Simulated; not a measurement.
# CoS: one candidate structure

Where does CoS go from the start given, structure listed in a database for this formula (P4/nmm, No. 129)?

Computed with an electronic-structure code (DFT PBE, scalar-relativistic, plane waves, PAW, unless a step's input says otherwise).

**1. Starting point**

Symmetry: P4/nmm, No. 129, tetragonal system. The conventional cell has a = 3.623 Å, b = 3.623 Å, c = 5.013 Å, α = 90.00°, β = 90.00°, γ = 90.00°. Co (site symmetry -4m2) has 4 S at 2.16 Å as nearest neighbours. S (site symmetry 4mm) is surrounded by 4 Co at 2.16 Å.

Structure file:

```
CELL_PARAMETERS angstrom
3.62338 0.00000 0.00000
0.00000 3.62338 0.00000
0.00000 0.00000 5.01289
ATOMIC_POSITIONS crystal
Co 0.00000 0.00000 0.00000
Co 0.50000 0.50000 0.00000
S 0.50000 0.00000 0.76509
S 0.00000 0.50000 0.23491
```

**2. A first look at the start**

Input file input.yaml:

```yaml
crystal:
  lattice:
    - [3.62337525, 0.0, 0.0]
    - [0.0, 3.62337525, 0.0]
    - [0.0, 0.0, 5.01288594]
  atoms:
    - { symbol: Co, position: [0.0, 0.0, 0.0], spin: 3.0 }
    - { symbol: Co, position: [0.5, 0.5, 0.0], spin: 3.0 }
    - { symbol: S, position: [0.5, 0.0, 0.7650949] }
    - { symbol: S, position: [0.0, 0.5, 0.2349051] }
basis:
  ecutwfc: 420
kpoints:
  mp_grid: { grid: [6, 6, 4] }
hamiltonian:
  xc: pbe
scf:
  occupations: { method: gaussian, width: 0.1 }
  lower_state_search: "off"
output:
  forces: true
  stress: true
  eigenvalues: true
  populations: true
magnetization:
  spin_polarized: true
```

Launch:

```
$ dft run input.yaml --threads 1 --pin off --max-ram 2560MiB --backend cpu --events-out ev --progress --plain --runs-dir out
```

What it wrote (excerpt; [...] marks lines left out):

```text
[...]
SCF converged after 13 iterations
Magnetization: 1.0539 μB (23.5269 up, 22.4731 down)
Absolute magnetization: 1.1026 μB (∫|ρ↑−ρ↓|, with the PAW one-centre terms)
Spin contamination: 0.0100 ħ² per cell (⟨S²⟩ above its minimum at these occupations)
Per-site moments (μB) at R_I (Å): [(0.48872006387778266, 0.891309500501913), (0.4887200638777829, 0.891309500501913), (0.02329753438929026, 0.891309500501913), (0.023297534389290428, 0.891309500501913)]
Free energy (F): -12058.095454 eV
[...]
E sigma→0 (E₀):  -12058.091284 eV
Entropy (-TS):   -0.008339 eV (-2.085 meV/atom)
Fermi energy:    9.980637 eV
[...]
--- Forces (eV/Å), atoms counted from 1 ---
  atom   1  Co     0.00000000     0.00000000     0.00000000
  atom   2  Co     0.00000000     0.00000000     0.00000000
  atom   3  S      0.00000000     0.00000000    -0.35854247
  atom   4  S      0.00000000     0.00000000     0.35854247
[...]
--- Stress (GPa, compression-positive) ---
        3.104642       0.000000       0.000000
        0.000000       3.104642       0.000000
        0.000000       0.000000       3.356000
  P = ⅓ Tr σ = 3.1884 GPa (31.884 kbar)
--- Band table (eV; the first three rows and the last of 60) ---
[...]
--- Löwdin populations: 4 sites ---
  site symbol       q [e]    m [muB]
     0     Co     16.5240     0.4774
     1     Co     16.5240     0.4774
     2      S      6.1854     0.0621
     3      S      6.1854     0.0621
  spilling = 0.012634 (of n_electrons = 46.000000)
```

Wall time 14 s (1 thread of Arm Neoverse V1, shared host); peak memory 0.38 GiB.

By site:

| atom | moment in the atom's sphere (μB) | Löwdin electrons |
| --- | --- | --- |
| Co1 | 0.49 | 16.52 |
| Co2 | 0.49 | 16.52 |
| S3 | 0.02 | 6.19 |
| S4 | 0.02 | 6.19 |

The Löwdin counts miss 0.58 of the 46 electrons, which the atomic orbitals do not span, so they are no charges.

Read-out: pressure 3.2 GPa, largest force 0.36 eV/Å, gap on this mesh none (metal). The gap decides the next run's mesh: 12×12×10 points.

**3. Full relaxation**

Input file input.yaml:

```yaml
crystal:
  lattice:
    - [3.62337525, 0.0, 0.0]
    - [0.0, 3.62337525, 0.0]
    - [0.0, 0.0, 5.01288594]
  atoms:
    - { symbol: Co, position: [0.0, 0.0, 0.0], spin: 0.54 }
    - { symbol: Co, position: [0.5, 0.5, 0.0], spin: 0.54 }
    - { symbol: S, position: [0.5, 0.0, 0.7650949] }
    - { symbol: S, position: [0.0, 0.5, 0.2349051] }
basis:
  ecutwfc: 420
kpoints:
  mp_grid: { grid: [12, 12, 10] }
hamiltonian:
  xc: pbe
scf:
  occupations: { method: gaussian, width: 0.1 }
output:
  forces: true
  stress: true
  eigenvalues: true
  populations: true
magnetization:
  spin_polarized: true
relax:
  adjacent_minimum: "off"
  f_tol: 0.01
  max_steps: 80
  cell: { stress_tol: 0.05 }
```

Launch:

```
$ dft run input.yaml --threads 1 --pin off --max-ram 2560MiB --backend cpu --events-out ev --progress --plain --runs-dir out
```

What it wrote:

```text
Warning: RAYON_NUM_THREADS=1 ignored (pool sized by the plan → 1); use --threads N
Engine: dft, aarch64-unknown-linux-gnu
Pseudopotentials: kind: paw
Pseudopotential: Co, paw, valence charge 17, recommended cutoff 420 eV (normal), Co.paw
Pseudopotential: S, paw, valence charge 6, recommended cutoff 420 eV (normal), S.paw
Functional definition: PBE
  parameter kappa = 0.804
  parameter beta = 0.06672455060314922
  exchange = pbe_x(kappa = kappa, mu = beta*pi^2/3)
  correlation = pbe_c(beta = beta)
Crystal: 4 atoms, lattice volume = 65.813 Å³
Basis set: ecut = 420 eV, 1273 PW (Γ), exchange–correlation on 50×50×72 points (8 copies of the dense FFT grid, shifted against one another)
Bands: 29, of which v1, the nominal top of the filled ones, is band 23 counted from 1 (22 counted from 0)
Symmetry: 16 space group operations
Space group: P4/nmm (ITA 129), of the structure as read, at distance tolerance 4.0e-5 Å
Magnetic group: BNS 129.411 (UNI 1071), of the structure as read, at distance tolerance 4.0e-5 Å
k-points: 168 of 1440
Non-local potential: Co, projectors of the file, l = 0: 3, l = 1: 2, l = 2: 3, l = 3: 1
Non-local potential: S, projectors of the file, l = 0: 2, l = 1: 2, l = 2: 2
PAW form: soft (Blöchl's): semilocal exchange-correlation on the pseudo side does not see the compensation charge
PAW one-centre angular grid: Co, 590 points (default); XC on 64 Gauss nodes
PAW one-centre angular grid: S, 110 points (default); XC on 64 Gauss nodes
Initial density: superposition of atomic densities (chi_scale 0.1, normalization cell)
Starting moments: Σ|m| = 1.08 μB on 2 of 4 sites
Initial wavefunctions: pseudopotential atomic-orbital guess
Functional: x = pbe(κ = 0.804, μ = 0.2195149727645171), c = pbe(β = 0.06672455060314922)
iter 1 solved again at ethr=2.90e-3 eV; its pass at ethr=3.10e-3 eV (dr2=1.33e0 eV) is discarded
SCF iter   1: F=—  HF=-12054.498438 eV  |F-HF|=—  |Δ(HF+E_count)|=         —  Δρ=2.79e-2 (↑2.00e-2 ↓2.79e-2)  dr2=1.36e0  dr2_m=3.86e-2  M=1.021 μB ∫|m|=1.053 μB  β_m=0.30  ethr=2.90e-3  ⟨swp⟩=1.0  Hψ=54517  notcnv=0
Mixer restart at iter 1: flushing history
preconditioner: auto → Kerker (q_TF=auto, 2.570 Å⁻¹)  [metal: Δε(μ)=0.003 eV  Ē_g=8.177 eV  σ=0.100 eV  W_gap=0.01  n_scr=20 (ndim 8)  ℏωp=25.1 eV  f_vac=0.015  D(μ)=3.56/eV (n_scr^D=36)]
spin=Collinear: Kerker preconditioning applied to the charge; magnetization (m = ρ↑ − ρ↓) channel mixes plain (no charge-response kernel on spin).
SCF iter   2: F=—  HF=-12055.240574 eV  |F-HF|=—  |Δ(HF+E_count)|=   7.42e-1  Δρ=1.79e-2 (↑1.68e-2 ↓1.79e-2)  dr2=1.30e0  dr2_m=2.94e-2  M=1.037 μB ∫|m|=1.070 μB  β_m=0.43  ethr=2.90e-3  ⟨swp⟩=2.0  Hψ=11182  notcnv=0
SCF iter   3: F=—  HF=-12056.919101 eV  |F-HF|=—  |Δ(HF+E_count)|=    1.68e0  Δρ=1.50e-2 (↑1.50e-2 ↓1.50e-2)  dr2=1.27e0  dr2_m=1.17e-2  M=1.027 μB ∫|m|=1.065 μB  β_m=0.44  ethr=2.82e-3  ⟨swp⟩=2.0  Hψ=12045  notcnv=0  defer=59
SCF iter   4: F=—  HF=-12057.961215 eV  |F-HF|=—  |Δ(HF+E_count)|=    1.04e0  Δρ=8.46e-3 (↑7.67e-3 ↓8.46e-3)  dr2=5.62e-1  dr2_m=2.30e-3  M=1.002 μB ∫|m|=1.047 μB  β_m=0.67  ethr=2.76e-3  ⟨swp⟩=2.0  Hψ=14025  notcnv=0  defer=309
SCF iter   5: F=—  HF=-12057.957506 eV  |F-HF|=—  |Δ(HF+E_count)|=   3.71e-3  Δρ=1.39e-2 (↑1.39e-2 ↓1.17e-2)  dr2=2.71e-1  dr2_m=1.29e-3  M=0.956 μB ∫|m|=1.016 μB  β_m=0.84  ethr=1.22e-3  ⟨swp⟩=3.1  Hψ=17480  notcnv=0  defer=317
SCF iter   6: F=—  HF=-12058.079270 eV  |F-HF|=—  |Δ(HF+E_count)|=         —  Δρ=3.78e-3 (↑3.78e-3 ↓1.84e-3)  dr2=1.50e-2  dr2_m=1.12e-3  M=0.951 μB ∫|m|=1.008 μB  β_m=0.84  ethr=5.90e-4  ⟨swp⟩=2.1  Hψ=15782  notcnv=0  defer=312
Mixer restart at iter 6: flushing history
SCF iter   7: F=—  HF=-12058.093628 eV  |F-HF|=—  |Δ(HF+E_count)|=   1.44e-2  Δρ=2.76e-3 (↑2.36e-3 ↓2.76e-3)  dr2=9.66e-3  dr2_m=4.48e-5  M=0.952 μB ∫|m|=1.006 μB  β_m=0.71  ethr=3.26e-5  ⟨swp⟩=2.0  Hψ=19413  notcnv=0  defer=313
SCF iter   8: F=—  HF=-12058.090868 eV  |F-HF|=—  |Δ(HF+E_count)|=   2.76e-3  Δρ=1.51e-3 (↑1.51e-3 ↓1.05e-3)  dr2=3.55e-3  dr2_m=4.62e-5  M=0.949 μB ∫|m|=1.003 μB  β_m=0.72  ethr=2.10e-5  ⟨swp⟩=3.0  Hψ=18595  notcnv=0  defer=310
SCF iter   9: F=—  HF=-12058.091361 eV  |F-HF|=—  |Δ(HF+E_count)|=   4.93e-4  Δρ=4.46e-4 (↑4.46e-4 ↓3.20e-4)  dr2=5.98e-4  dr2_m=2.20e-5  M=0.949 μB ∫|m|=1.002 μB  β_m=0.79  ethr=7.71e-6  ⟨swp⟩=2.2  Hψ=12241  notcnv=0  defer=310
SCF iter  10: F=—  HF=-12058.091674 eV  |F-HF|=—  |Δ(HF+E_count)|=   3.13e-4  Δρ=4.13e-4 (↑3.00e-4 ↓4.13e-4)  dr2=4.94e-4  dr2_m=3.33e-6  M=0.949 μB ∫|m|=1.002 μB  β_m=0.89  ethr=1.30e-6  ⟨swp⟩=2.1  Hψ=14052  notcnv=0  defer=310
SCF iter  11: F=—  HF=-12058.091697 eV  |F-HF|=—  |Δ(HF+E_count)|=   2.33e-5  Δρ=8.65e-5 (↑8.65e-5 ↓8.49e-5)  dr2=4.22e-5  dr2_m=7.55e-7  M=0.949 μB ∫|m|=1.001 μB  β_m=0.95  ethr=1.07e-6  ⟨swp⟩=2.2  Hψ=12902  notcnv=0  defer=311
SCF iter  12: F=—  HF=-12058.091715 eV  |F-HF|=—  |Δ(HF+E_count)|=   1.72e-5  Δρ=3.74e-5 (↑2.79e-5 ↓3.74e-5)  dr2=4.96e-6  dr2_m=2.57e-8  M=0.949 μB ∫|m|=1.001 μB  β_m=0.95  ethr=9.18e-8  ⟨swp⟩=2.0  Hψ=14154  notcnv=0  defer=313
SCF iter  13: F=—  HF=-12058.091715 eV  |F-HF|=—  |Δ(HF+E_count)|=   2.45e-7  Δρ=3.50e-6 (↑2.82e-6 ↓3.50e-6)  dr2=4.28e-8  dr2_m=4.15e-10  M=0.948 μB ∫|m|=1.001 μB  β_m=0.97  ethr=1.08e-8  ⟨swp⟩=2.0  Hψ=13756  notcnv=0  defer=313
SCF iter  14: F=-12058.091715 eV  HF=-12058.091715 eV  |F-HF|=1.43e-9  |Δ(HF+E_count)|=   1.54e-8  Δρ=5.89e-7 (↑5.89e-7 ↓5.39e-7)  dr2=8.89e-10  dr2_m=2.70e-12  M=0.948 μB ∫|m|=1.001 μB  ethr=9.31e-11  ⟨swp⟩=6.0  Hψ=39152  notcnv=0
SCF 1 converged in 14 iterations: F = -12058.091715 eV  dr2 = 8.89e-10
relax step   1: F+E_penalty+E_count = -12058.09171485 eV  Δ(F+E_penalty+E_count) = +0.000e0 eV  max|allowed force component| = 4.296e-1 eV/Å  Δτ_max = 0.0000 Å  P = +3.030 GPa  Ω = 65.813 Å³  (14 SCF iters, dr2 threshold 1.00e-7 eV, accepted)
[... from here on, the SCF cycles and remarks between the steps are left out ...]
relax step   2: F+E_penalty+E_count = -12058.11063426 eV  Δ(F+E_penalty+E_count) = -1.892e-2 eV  max|allowed force component| = 2.209e-1 eV/Å  Δτ_max = 0.0196 Å  P = +1.451 GPa  Ω = 67.829 Å³  energy of the carried Pulay correction = -7.442e-4 eV  (9 SCF iters, dr2 threshold 4.00e-7 eV, accepted)
relax step   3: F+E_penalty+E_count = -12058.11743981 eV  Δ(F+E_penalty+E_count) = -6.806e-3 eV  max|allowed force component| = 5.825e-3 eV/Å  Δτ_max = 0.0163 Å  P = +0.066 GPa  Ω = 69.710 Å³  energy of the carried Pulay correction = -1.419e-3 eV  (9 SCF iters, dr2 threshold 4.00e-7 eV, accepted)
relax step   4: F+E_penalty+E_count = -12058.11747277 eV  Δ(F+E_penalty+E_count) = -3.296e-5 eV  max|allowed force component| = 4.152e-3 eV/Å  Δτ_max = 0.0051 Å  P = -0.032 GPa  Ω = 70.075 Å³  energy of the carried Pulay correction = -1.547e-3 eV  (8 SCF iters, dr2 threshold 6.10e-8 eV, accepted)
relax step   5: F+E_penalty+E_count = -12058.12153119 eV  Δ(F+E_penalty+E_count) = -4.058e-3 eV  max|allowed force component| = 5.829e-3 eV/Å  Δτ_max = 0.0000 Å  P = +0.101 GPa  Ω = 70.075 Å³  stress off target by 2.89e-1 GPa  SCF on the basis re-selected at this cell (its energy is not comparable with the rows above)  (14 SCF iters)
relax step   6: F+E_penalty+E_count = -12058.12276799 eV  Δ(F+E_penalty+E_count) = -1.237e-3 eV  max|allowed force component| = 2.273e-3 eV/Å  Δτ_max = 0.0164 Å  P = +0.071 GPa  Ω = 71.108 Å³  energy of the carried Pulay correction = -4.145e-4 eV  (6 SCF iters, dr2 threshold 2.08e-7 eV, accepted)
relax step   7: F+E_penalty+E_count = -12058.12293096 eV  Δ(F+E_penalty+E_count) = -1.630e-4 eV  max|allowed force component| = 1.112e-2 eV/Å  Δτ_max = 0.0232 Å  P = +0.072 GPa  Ω = 72.582 Å³  energy of the carried Pulay correction = -1.175e-3 eV  (7 SCF iters, dr2 threshold 7.68e-8 eV, accepted)
relax step   8: F+E_penalty+E_count = -12058.12288304 eV  Δ(F+E_penalty+E_count) = +4.792e-5 eV  max|allowed force component| = 3.171e-3 eV/Å  Δτ_max = 0.0010 Å  P = +0.024 GPa  Ω = 72.684 Å³  energy of the carried Pulay correction = -1.236e-3 eV  (8 SCF iters, dr2 threshold 1.31e-8 eV, accepted)
relax step   9: F+E_penalty+E_count = -12058.12442967 eV  Δ(F+E_penalty+E_count) = -1.547e-3 eV  max|allowed force component| = 2.447e-3 eV/Å  Δτ_max = 0.0000 Å  P = +0.029 GPa  Ω = 72.684 Å³  stress off target by 7.97e-2 GPa  SCF on the basis re-selected at this cell (its energy is not comparable with the rows above)  (14 SCF iters)
relax step  10: F+E_penalty+E_count = -12058.12442747 eV  Δ(F+E_penalty+E_count) = +2.201e-6 eV  max|allowed force component| = 1.447e-3 eV/Å  Δτ_max = 0.0047 Å  P = +0.009 GPa  Ω = 73.016 Å³  energy of the carried Pulay correction = -1.198e-4 eV  (8 SCF iters, dr2 threshold 1.59e-8 eV, accepted)
relax step  11: F+E_penalty+E_count = -12058.12426279 eV  Δ(F+E_penalty+E_count) = +1.647e-4 eV  max|allowed force component| = 1.643e-3 eV/Å  Δτ_max = 0.0098 Å  P = +0.015 GPa  Ω = 73.668 Å³  energy of the carried Pulay correction = -3.791e-4 eV  (11 SCF iters, accepted)
relax step  12: F+E_penalty+E_count = -12058.12465599 eV  Δ(F+E_penalty+E_count) = -3.932e-4 eV  max|allowed force component| = 1.453e-3 eV/Å  Δτ_max = 0.0000 Å  P = +0.011 GPa  Ω = 73.668 Å³  stress off target by 1.72e-2 GPa  SCF on the basis re-selected at this cell (its energy is not comparable with the rows above)  (11 SCF iters)
basis re-selected at this cell: Δ(F+E_penalty+E_count) = -3.932e-4 eV, ΔP = -0.004 GPa vs the last step (what re-selecting the basis moved, of the pressure what is left beyond the Pulay correction that the steps carried, after the strain that the cell walked since its last selection, with what the two solves' SCF thresholds leave and, on support functions, any second-order correction that the steps lacked; it is no measure of the basis error at this ecutwfc). This SCF's stress stands 1.72e-2 GPa from its target on what of the cell is left free (relax.cell.stress_tol is 5.00e-2 GPa) and its largest allowed force component is 1.45e-3 eV/Å (relax.f_tol is 1.00e-2 eV/Å): within both
SCF converged after 11 iterations
Magnetization: 0.9480 μB (23.4740 up, 22.5260 down)
Absolute magnetization: 1.0019 μB (∫|ρ↑−ρ↓|, with the PAW one-centre terms)
Spin contamination: 0.0164 ħ² per cell (⟨S²⟩ above its minimum at these occupations)
Per-site moments (μB) at R_I (Å): [(0.44709468845862593, 0.8989674561707341), (0.4470946884586257, 0.8989674561707341), (0.019019624422898604, 0.8989674561707341), (0.019019624422898777, 0.8989674561707341)]
Free energy (F): -12058.124656 eV
Harris-Foulkes:  -12058.124656 eV  (|F-HF|=2.18e-11)
Internal energy: -12058.111914 eV  (E = F + TS)
E sigma→0 (E₀):  -12058.118285 eV
Entropy (-TS):   -0.012742 eV (-3.185 meV/atom)
Fermi energy:    8.446134 eV
--- Per-component energies (eV) ---
  E_band       = -839.896117
  E_kinetic    = 1124.908264
  E_local      = -10851.342610  (includes V_loc(G=0)·N_el)
  E_nonlocal   = 972.362009
  E_hartree    = 4747.078602
  E_xc         = -512.010161
  E_vxc        = -585.087079  (∫ρ·V_xc dr)
  E_paw        = -4235.217420  (= ΣΔE_a)
  E_vpaw       = -994.894179  (= ΣTr[D̂ρ^β])
  E_aug_tail   = 0.000183  (compensation charges beyond the density's cutoff)
  E_ewald      = -3303.890783
  E_smearing   = -0.012742  (= −TS)
  E_closure    = -0.000000  (closes the sum)
  Σ components = -12058.124656   (vs F -12058.124656, Δ=0.00e0)
--- Forces (eV/Å), atoms counted from 1 ---
  atom   1  Co     0.00000000     0.00000000    -0.00000000
  atom   2  Co     0.00000000     0.00000000     0.00000000
  atom   3  S      0.00000000     0.00000000    -0.00145294
  atom   4  S      0.00000000     0.00000000     0.00145294
  max |Σ_I F_I| component: 0.00e0 eV/Å
--- Stress (GPa, compression-positive) ---
        0.008085       0.000000       0.000000
        0.000000       0.008085       0.000000
        0.000000       0.000000       0.017173
  P = ⅓ Tr σ = 0.0111 GPa (0.111 kbar)
--- Band table (eV; the first three rows and the last of 336) ---
  k-point 0 ↑: bands = ["-87.1512", "-87.1253", "-50.6322", "-50.6322", "-50.5139", "-50.5139", "-50.2229", "-50.1953", "-6.8426", "-5.4598", "2.1478", "2.9636", "3.2194", "3.2194", "3.9259", "3.9259", "4.3900", "6.7396", "7.1775", "7.1924", "7.6247", "7.6247", "7.7209", "9.3965", "10.0002", "10.0002", "11.5657", "12.7901", "13.7883"]
[... 3 lines left out ...]
--- Relaxed structure (9 steps of the walk, 9 accepted, 3 SCFs on fresh bases) ---
  F+E_penalty+E_count = -12058.12465599 eV   max|allowed force component| = 1.453e-3 eV/Å   (the final SCF, on the basis selected at the relaxed cell)
  cell:  # Å, volume = 73.6681 Å³
    - [3.632050112295115, 2.2955562238168164e-35, 0.0]
    - [2.2955562238168164e-35, 3.632050112295115, 0.0]
    - [0.0, 0.0, 5.584393827547284]
  atoms:
    - { symbol: Co, position: [-2.2709379757881858e-36, -2.595357686615069e-38, -1.7302642596899061e-19] }
    - { symbol: Co, position: [0.49999999999999994, 0.49999999999999994, -1.7302642596899025e-19] }
    - { symbol: S, position: [0.49999999999999994, -6.72197640833303e-36, 0.7842615500630277] }
    - { symbol: S, position: [3.231220319835762e-36, 0.49999999999999994, 0.21573844993697236] }
--- Löwdin populations: 4 sites ---
  site symbol       q [e]    m [muB]
     0     Co     16.5164     0.4361
     1     Co     16.5164     0.4361
     2      S      6.1983     0.0505
     3      S      6.1983     0.0505
  spilling = 0.012404 (of n_electrons = 46.000000)
```

Run time: 14 min. Hardware: 1 thread of Arm Neoverse V1, shared host; peak memory 0.73 GiB.

The steps of the relaxation:

| step | energy from step 1 (eV/cell) | largest force component (eV/Å) | pressure (GPa) | volume (Å³) |
| --- | --- | --- | --- | --- |
| 1 | 0.0000 | 0.4296 | 3.03 | 65.81 |
| 2 | -0.0189 | 0.2209 | 1.45 | 67.83 |
| 3 | -0.0257 | 0.0058 | 0.07 | 69.71 |
| 4 | -0.0258 | 0.0042 | -0.03 | 70.08 |
| 5 | -0.0298 | 0.0058 | 0.10 | 70.08 |
| 6 | -0.0311 | 0.0023 | 0.07 | 71.11 |
| 7 | -0.0312 | 0.0111 | 0.07 | 72.58 |
| 8 | -0.0312 | 0.0032 | 0.02 | 72.68 |
| 9 | -0.0327 | 0.0024 | 0.03 | 72.68 |
| 10 | -0.0327 | 0.0014 | 0.01 | 73.02 |
| 11 | -0.0325 | 0.0016 | 0.01 | 73.67 |
| 12 | -0.0329 | 0.0015 | 0.01 | 73.67 |

Step 1 is the start. Steps 5, 9, 12 each repeat the geometry before them on a plane-wave basis chosen anew, so the energy can jump there without any move.

|  | before | after | change |
| --- | --- | --- | --- |
| a (Å) | 3.623 | 3.632 | +0.2 % |
| b (Å) | 3.623 | 3.632 | +0.2 % |
| c (Å) | 5.013 | 5.584 | +11.4 % |
| volume (Å³/atom) | 16.45 | 18.42 | +11.9 % |
| shortest distance (Å) | 2.161 | 2.179 | +0.9 % |
| space group (0.01 Å) | P4/nmm | P4/nmm | same |

The end holds layers, chains or molecules that no bond joins, and this functional has no dispersion term, so the space between them comes out too large.

Forces and stress were held to the start's 16 operations: a distortion of lower symmetry was not tested.

Site by site:

| atom | moment in the atom's sphere (μB) | Löwdin electrons |
| --- | --- | --- |
| Co1 | 0.45 | 16.52 |
| Co2 | 0.45 | 16.52 |
| S3 | 0.02 | 6.20 |
| S4 | 0.02 | 6.20 |

The Löwdin counts miss 0.57 of the 46 electrons, which the atomic orbitals do not span, so they are no charges.

(Part 1 of 2 ends here.)
